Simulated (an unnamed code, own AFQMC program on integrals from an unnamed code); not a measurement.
# TiH (doublet): quantum Monte Carlo beside coupled cluster, def2-TZVP, part 2 of 3

unnamed code, Gaussian basis, and an in-house AFQMC program on its integrals; all values are calculated; def2-TZVP, frozen cores. The steps go on from the part before.

**12. CCSD(T) on UHF**

in.yaml

```yaml
crystal:
  periodic: [false, false, false]
  atoms:
    - {symbol: Ti, position_ang: [0.000000, 0.000000, 0.000000]}
    - {symbol: H, position_ang: [0.000000, 0.000000, 1.756681]}
basis:
  gaussian: {orbitals: def2-TZVPP}
magnetization: {spin_polarized: true, initial_magnetization: 1}
correlation: {method: ccsd_t, electrons: outside_noble_gas}
```

Command:

```sh
dft run in.yaml --threads 1 --pin off --events-out ev --progress --plain --max-ram 24576MiB --backend cuda --devices 0, --max-vram 18GiB
```

The log of the run, cut to the lines that bear on the results:

```text
Functional definition: HF
  name "HF"
  cite "Fock, Z. Phys. 61, 126 (1930) doi:10.1007/BF01340294"
  parent pbe
[...]
510 factors; integrals over basis functions are off by at most 1.2e-3 eV
[...]
mean field -23101.05775730 eV, -848.9482141214 hartree, gradient 5.4e-6 eV, S^2 1.758898; 30 other end points of the search recorded, 0 dependent functions left out
determinant -23101.05775730 eV, -848.9482141214 hartree, with singles and doubles -23102.91479286 eV, -849.0164589197 hartree
[...]
second order -1.35554071 eV of doubles, -0.00000000 eV of singles
cycle   1  -1.88148829 eV  change    1.3e-7 eV  update   6.9e-6
[...]
cycle   3  -1.88148981 eV  change   -7.9e-7 eV  update   5.1e-6
perturbative correction -0.08406829 eV, -0.0030894526 hartree
WARN: the results are in doubt because among natural orbitals the method converges to other amplitudes
Total energy: -23103.02331540 eV, -849.0204470493 hartree
In doubt: among natural orbitals the method converges to other amplitudes
```

It took 21 s on 1 × NVIDIA H100 80GB HBM3 with 1 thread of AMD EPYC 7R13 (Zen 3), shared host; peak host memory 1.6 GiB.

From the report: ⟨S²⟩ of the determinant 1.759 (pure doublet: 0.75); correlation -1.9656 eV; T1 0.061; largest double amplitude 0.13. The determinant of CCSD(T) (⟨S²⟩ 1.76) is far from a pure spin state, so its energy mixes those of several spin states; high orders of coupled cluster remove much of that, low ones don't. Mind the lines of doubt at the end of the log.

**13. wB97M-V (unrestricted)**

in.yaml

```yaml
crystal:
  periodic: [false, false, false]
  atoms:
    - {symbol: Ti, position_ang: [0.000000, 0.000000, 0.000000]}
    - {symbol: H, position_ang: [0.000000, 0.000000, 1.756681]}
basis:
  gaussian: {orbitals: def2-TZVP}
magnetization: {spin_polarized: true, initial_magnetization: 1}
hamiltonian: {xc: {name: wB97M-V}}
output: {orbitals: {seedname: orbitals}}
```

Command:

```sh
dft run in.yaml --threads 1 --pin off --events-out ev --progress --plain --max-ram 8192MiB --backend cpu
```

The log of the run, cut to the lines that bear on the results:

```text
Functional definition: wB97M-V
  name "wB97M-V"
  cite "Mardirossian & Head-Gordon, J. Chem. Phys. 144, 214110 (2016) doi:10.1063/1.4952647"
  cite "Becke, J. Chem. Phys. 107, 8554 (1997) doi:10.1063/1.475007"
  cite "Vydrov & Van Voorhis, J. Chem. Phys. 133, 244103 (2010) doi:10.1063/1.3521275"
  # Of w^i u^j: cxij and so on, Table III.
[...]
  gx(w, u) = 1 - cx + cx01*u + cx10*w
[...]
452 factors; integrals over basis functions are off by at most 1.3e-3 eV
112 factors; integrals over basis functions are off by at most 3.4e-4 eV
[...]
mean field -23126.01876588 eV, -849.8655142676 hartree, gradient 9.0e-6 eV, S^2 1.752727; 15 other end points of the search recorded, 0 dependent functions left out
reference -23126.01880320 eV, -849.8655156392 hartree; 12, 11 occupied and 39, 40 virtual orbitals, 452 factors
Total energy: -23126.01880320 eV, -849.8655156392 hartree
```

Wall time 99 s (1 thread of AMD EPYC 7R13 (Zen 3), shared host); peak memory 1.6 GiB.

From the report: ⟨S²⟩ of the determinant 1.753 (pure doublet: 0.75). The determinant of wB97M-V (⟨S²⟩ 1.75) is far from a pure spin state, so its energy mixes those of several spin states; that is harmless only where they are near-degenerate.

**14. CCSD(T) on UHF**

in.yaml

```yaml
crystal:
  periodic: [false, false, false]
  atoms:
    - {symbol: Ti, position_ang: [0.000000, 0.000000, 0.000000]}
    - {symbol: H, position_ang: [0.000000, 0.000000, 1.756681]}
basis:
  gaussian: {orbitals: "def2-QZVPP.json"}
magnetization: {spin_polarized: true, initial_magnetization: 1}
correlation: {method: ccsd_t, electrons: outside_noble_gas}
```

Command:

```sh
dft run in.yaml --threads 1 --pin off --events-out ev --progress --plain --max-ram 24576MiB --backend cuda --devices 0, --max-vram 18GiB
```

The log of the run, cut to the lines that bear on the results:

```text
Functional definition: HF
  name "HF"
  cite "Fock, Z. Phys. 61, 126 (1930) doi:10.1007/BF01340294"
  parent pbe
[...]
796 factors; integrals over basis functions are off by at most 6.6e-4 eV
[...]
mean field -23101.52065702 eV, -848.9652253723 hartree, gradient 2.2e-6 eV, S^2 1.759012; 50 other end points of the search recorded, 0 dependent functions left out
determinant -23101.52065702 eV, -848.9652253723 hartree, with singles and doubles -23103.48161155 eV, -849.0372891221 hartree
[...]
second order -1.44054146 eV of doubles, -0.00000000 eV of singles
cycle   1  -1.94431955 eV  change    1.1e-6 eV  update   7.0e-6
[...]
cycle   6  -1.94430735 eV  change    1.3e-6 eV  update   3.1e-6
perturbative correction -0.08458846 eV, -0.0031085685 hartree
WARN: the results are in doubt because among natural orbitals the method converges to other amplitudes
Total energy: -23103.54955283 eV, -849.0397859180 hartree
In doubt: among natural orbitals the method converges to other amplitudes
```

Run time: 34 s. Hardware: 1 × NVIDIA H100 80GB HBM3 with 1 thread of AMD EPYC 7R13 (Zen 3), shared host; peak host memory 1.6 GiB.

From the report: ⟨S²⟩ of the determinant 1.759 (pure doublet: 0.75); correlation -2.0289 eV; T1 0.062; largest double amplitude 0.12. The determinant of CCSD(T) (⟨S²⟩ 1.76) is far from a pure spin state, so its energy mixes those of several spin states; high orders of coupled cluster remove much of that, low ones don't. The program marks this result as in doubt; its last lines say why.

**15. B2PLYP (unrestricted)**

in.yaml

```yaml
crystal:
  periodic: [false, false, false]
  atoms:
    - {symbol: Ti, position_ang: [0.000000, 0.000000, 0.000000]}
    - {symbol: H, position_ang: [0.000000, 0.000000, 1.756681]}
basis:
  gaussian: {orbitals: def2-TZVP}
magnetization: {spin_polarized: true, initial_magnetization: 1}
hamiltonian: {xc: {name: B2PLYP}}
correlation: {electrons: outside_noble_gas}
```

Command:

```sh
dft run in.yaml --threads 1 --pin off --events-out ev --progress --plain --max-ram 8192MiB --backend cpu
```

The log of the run, cut to the lines that bear on the results:

```text
Functional definition: B2PLYP
  name "B2PLYP"
  cite "Grimme, J. Chem. Phys. 124, 034108 (2006) doi:10.1063/1.2148954"
  cite "Becke, Phys. Rev. A 38, 3098 (1988) doi:10.1103/PhysRevA.38.3098"
  cite "Lee, Yang & Parr, Phys. Rev. B 37, 785 (1988) doi:10.1103/PhysRevB.37.785"
[...]
452 factors; integrals over basis functions are off by at most 1.3e-3 eV
[...]
mean field -23120.25757112 eV, -849.6537942652 hartree, gradient 4.1e-6 eV, S^2 1.754758; 16 other end points of the search recorded, 0 dependent functions left out
9 core orbitals not correlated: weight in the atoms' cores, before any rotation towards them, 1.000 or more for the frozen orbitals, at most 0.000 for the correlated occupied ones
reference -23120.25767990 eV, -849.6537982627 hartree; 3, 2 occupied and 39, 40 virtual orbitals, 452 factors
second order -1.75291960 eV of doubles, -0.00000000 eV of singles
Total energy: -23120.73096819 eV, -849.6711912866 hartree
```

Wall time 22 s (1 thread of AMD EPYC 7R13 (Zen 3), shared host); peak memory 1.6 GiB.

From the report: ⟨S²⟩ of the determinant 1.755 (pure doublet: 0.75). The determinant of B2PLYP (⟨S²⟩ 1.75) is far from a pure spin state, so its energy mixes those of several spin states; that is harmless only where they are near-degenerate.

**16. Phaseless AFQMC, CISD trial on UHF**

It reads the integrals that the CCSD(T) run on this determinant wrote.

Command:

```sh
afqmc ham --method phaseless --trial cisd --walkers 4000 --populations 20 --least-time 60 --time-step 0.005 --steps-per-block 50 --equilibration-blocks 40 --max-blocks 4000 --target-error 0.00014 --factor-cut 1e-05 --start spin_pure --seed 1935 --release-times 0.24,0.6,1.2,2,3,4.2 --release-step 0.04 --release-every 3 --taylor-order 6
```

The log of the run:

```text
orbitals 42  electrons 3 2  factors 315 of 452
reference energy -848.94084044 Eh
CCSD correlation -0.06249722 Eh in 29 cycles, weight of the determinant in the CISD state 0.8194
energy of the start -849.012546 Eh
 block  time / (1/Eh)  mean weight  energy / Eh
     1     0.250  0.9997  -849.006212
     2     0.500  0.9998  -849.003076
     3     0.750  0.9999  -849.001357
     4     1.000  1.0001  -849.000247
     5     1.250  0.9999  -848.999730
     6     1.500  1.0002  -848.999505
     7     1.750  1.0000  -848.999145
     8     2.000  0.9999  -848.999071
     9     2.250  1.0001  -848.998961
    10     2.500  1.0001  -848.999088
    17     4.250  1.0001  -848.998818
    25     6.250  0.9997  -848.998504
    33     8.250  1.0002  -848.999021
    41    10.250  0.9995  -848.998446
    49    12.250  1.0001  -848.998593
    57    14.250  0.9999  -848.998607
    65    16.250  0.9999  -848.996118
    73    18.250  1.0002  -848.998780
    81    20.250  1.0003  -848.998466
    89    22.250  0.9996  -848.998769
    97    24.250  0.9997  -848.998388
   105    26.250  1.0001  -848.997959
   113    28.250  1.0006  -848.997249
   121    30.250  0.9998  -848.998554
   129    32.250  1.0002  -848.998179
   137    34.250  1.0000  -848.998390
   145    36.250  1.0002  -848.998226
   153    38.250  1.0004  -848.998653
   161    40.250  1.0000  -848.998276
   169    42.250  1.0001  -848.998449
   177    44.250  1.0001  -848.998997
   185    46.250  1.0000  -848.998264
   193    48.250  1.0003  -848.998808
   201    50.250  0.9999  -848.998396
   209    52.250  1.0003  -848.998739
   217    54.250  1.0000  -848.998568
   225    56.250  0.9996  -848.999102
   233    58.250  0.9998  -848.998429
   241    60.250  1.0004  -848.997862
   249    62.250  0.9998  -848.998572
   257    64.250  1.0003  -848.998527
   265    66.250  0.9999  -848.999079
   273    68.250  1.0003  -848.998261
   281    70.250  1.0000  -848.999229
   289    72.250  0.9997  -848.999015
   297    74.250  0.9998  -848.999145
   305    76.250  1.0001  -848.998864
   313    78.250  1.0002  -848.998905
error from the spread of 20 populations
released: time / (1/Eh)  energy / Eh  error  mean overlap
  0.24  -848.998745  0.000134  0.9990
  0.60  -849.004918  0.005967  0.9986
  1.20  -848.998727  0.000258  0.9973
  2.00  -848.999054  0.000088  0.9969
  3.00  -848.997421  0.001625  0.9954
  4.20  -848.999403  0.000198  0.9900
energy -848.998533 +/- 0.000067 Eh
```

Energy -23102.4270 ± 0.0018 eV. Caveats: constraint bias not in the error; other amplitudes.

**17. Phaseless AFQMC, single-determinant trial on UHF**

It reads the integrals that the CCSD(T) run on this determinant wrote.

Command:

```sh
afqmc ham --method phaseless --trial hf --walkers 4000 --populations 20 --least-time 40 --time-step 0.005 --steps-per-block 20 --equilibration-blocks 160 --max-blocks 4000 --target-error 0.0006999999999999999 --factor-cut 1e-05 --start spin_pure --seed 6137 --taylor-order 6
```

The log of the run:

```text
orbitals 42  electrons 3 2  factors 315 of 452
reference energy -848.94084044 Eh
CCSD correlation -0.06249722 Eh in 29 cycles, weight of the determinant in the CISD state 0.8194
energy of the start -848.934181 Eh
 block  time / (1/Eh)  mean weight  energy / Eh
     1     0.100  1.0000  -848.944577
     2     0.200  1.0002  -848.952682
     3     0.300  1.0001  -848.958981
     4     0.400  1.0001  -848.963572
     5     0.500  1.0002  -848.967266
     6     0.600  1.0002  -848.970738
     7     0.700  1.0003  -848.973358
     8     0.800  1.0001  -848.975348
     9     0.900  1.0002  -848.977287
    10     1.000  1.0002  -848.978277
    13     1.300  1.0000  -848.982184
    19     1.900  1.0000  -848.986500
    25     2.500  0.9998  -848.988675
    31     3.100  1.0000  -848.990061
    37     3.700  0.9999  -848.990313
    43     4.300  1.0002  -848.991480
    49     4.900  1.0002  -848.992799
    55     5.500  0.9997  -848.992513
    61     6.100  0.9997  -848.994472
    67     6.700  1.0000  -848.994674
    73     7.300  1.0000  -848.992993
    79     7.900  0.9997  -848.992155
    85     8.500  1.0002  -848.993351
    91     9.100  1.0001  -848.993232
    97     9.700  1.0000  -848.993534
   103    10.300  0.9999  -848.993804
   109    10.900  0.9999  -848.993564
   115    11.500  0.9997  -848.992673
   121    12.100  1.0000  -848.991778
   127    12.700  1.0003  -848.991927
   133    13.300  1.0001  -848.992351
   139    13.900  0.9998  -848.992892
   145    14.500  0.9999  -848.992440
   151    15.100  1.0001  -848.991487
   157    15.700  1.0004  -848.991113
   163    16.300  1.0004  -848.991366
   169    16.900  1.0004  -848.991610
   175    17.500  0.9996  -848.993169
   181    18.100  1.0001  -848.994204
   187    18.700  1.0003  -848.994619
   193    19.300  0.9997  -848.994109
   199    19.900  0.9998  -848.994766
   205    20.500  1.0002  -848.994081
   211    21.100  1.0000  -848.993618
   217    21.700  1.0001  -848.995045
   223    22.300  1.0003  -848.994393
   229    22.900  0.9998  -848.994317
   235    23.500  1.0004  -848.994312
error from the spread of 20 populations
energy -848.993853 +/- 0.000506 Eh
```

Energy -23102.2997 ± 0.0138 eV. Caveats: constraint bias not in the error; other amplitudes.

**18. Free-projection AFQMC, CISD trial on UHF**

It reads the integrals that the CCSD(T) run on this determinant wrote.

Command:

```sh
afqmc ham --method free --trial cisd --walkers 4000 --time-step 0.03 --max-blocks 4000 --target-error 0.00028 --factor-cut 1e-05 --seed 9780 --times 0,0.3,0.6,1.2,1.8,2.4,3.6,4.8,6 --taylor-order 8
```

The log of the run:

```text
orbitals 42  electrons 3 2  factors 315 of 452
reference energy -848.94084044 Eh
CCSD correlation -0.06249722 Eh in 29 cycles, weight of the determinant in the CISD state 0.8194
repeat  energy at the last time / Eh  error
    10  -849.008569  0.000060
    20  -849.009134  0.000500
    30  -849.008959  0.000335
    40  -849.008888  0.000251
time / (1/Eh)  energy / Eh  error  mean overlap
  0.00  -849.003342  0.000008  1.2206
  0.30  -849.005214  0.000011  1.2210
  0.60  -849.006172  0.000019  1.2215
  1.20  -849.007133  0.000019  1.2230
  1.80  -849.007608  0.000018  1.2242
  2.40  -849.007892  0.000019  1.2274
  3.60  -849.008265  0.000031  1.2320
  4.80  -849.008432  0.000037  1.2367
  6.00  -849.008882  0.000245  1.2371
energy -849.008882 +/- 0.000245 Eh
```

Hardware: 1 × NVIDIA H100 80GB HBM3 with 2 threads of AMD EPYC 7R13 (Zen 3), shared host.

Energy -23102.7086 ± 0.0067 eV. The run doesn't count as converged. Caveats: remainder of the start not in the error; start not forgotten; start is not spin pure; phase noise grows fast; other amplitudes.

**19. CCSD(T) on ROHF**

in.yaml

```yaml
crystal:
  periodic: [false, false, false]
  atoms:
    - {symbol: Ti, position_ang: [0.000000, 0.000000, 0.000000]}
    - {symbol: H, position_ang: [0.000000, 0.000000, 1.756681]}
basis:
  gaussian: {orbitals: def2-TZVP}
magnetization: {spin_polarized: false, initial_magnetization: 1}
correlation: {method: ccsd_t, electrons: outside_noble_gas, hamiltonian_folder: ham}
```

Command:

```sh
dft run in.yaml --threads 1 --pin off --events-out ev --progress --plain --max-ram 24576MiB --backend cuda --devices 0, --max-vram 18GiB
```

The log of the run, cut to the lines that bear on the results:

```text
Functional definition: HF
  name "HF"
  cite "Fock, Z. Phys. 61, 126 (1930) doi:10.1007/BF01340294"
  parent pbe
[...]
452 factors; integrals over basis functions are off by at most 1.3e-3 eV
[...]
mean field -23099.59717034 eV, -848.8945385408 hartree, gradient 4.0e-6 eV, S^2 0.750000; 27 other end points of the search recorded, 0 dependent functions left out
[...]
9 core orbitals not correlated: weight in the atoms' cores, before any rotation towards them, 0.999 or more for the frozen orbitals, at most 0.000 for the correlated occupied ones
reference -23099.59717034 eV, -848.8945385408 hartree; 3, 2 occupied and 39, 40 virtual orbitals, 452 factors
second order -1.99899467 eV of doubles, -0.00868574 eV of singles
cycle   1  -2.80817472 eV  change    1.0e-7 eV  update   5.6e-6
perturbative correction -0.11182823 eV, -0.0041096117 hartree
Total energy: -23102.51717330 eV, -849.0018466701 hartree
```

It took 17 s on 1 × NVIDIA H100 80GB HBM3 with 1 thread of AMD EPYC 7R13 (Zen 3), shared host; peak host memory 1.6 GiB.

From the report: correlation -2.9200 eV; T1 0.089; largest double amplitude 0.16.

This run also writes the integrals to the folder ham.

[end of part 2 of 3]
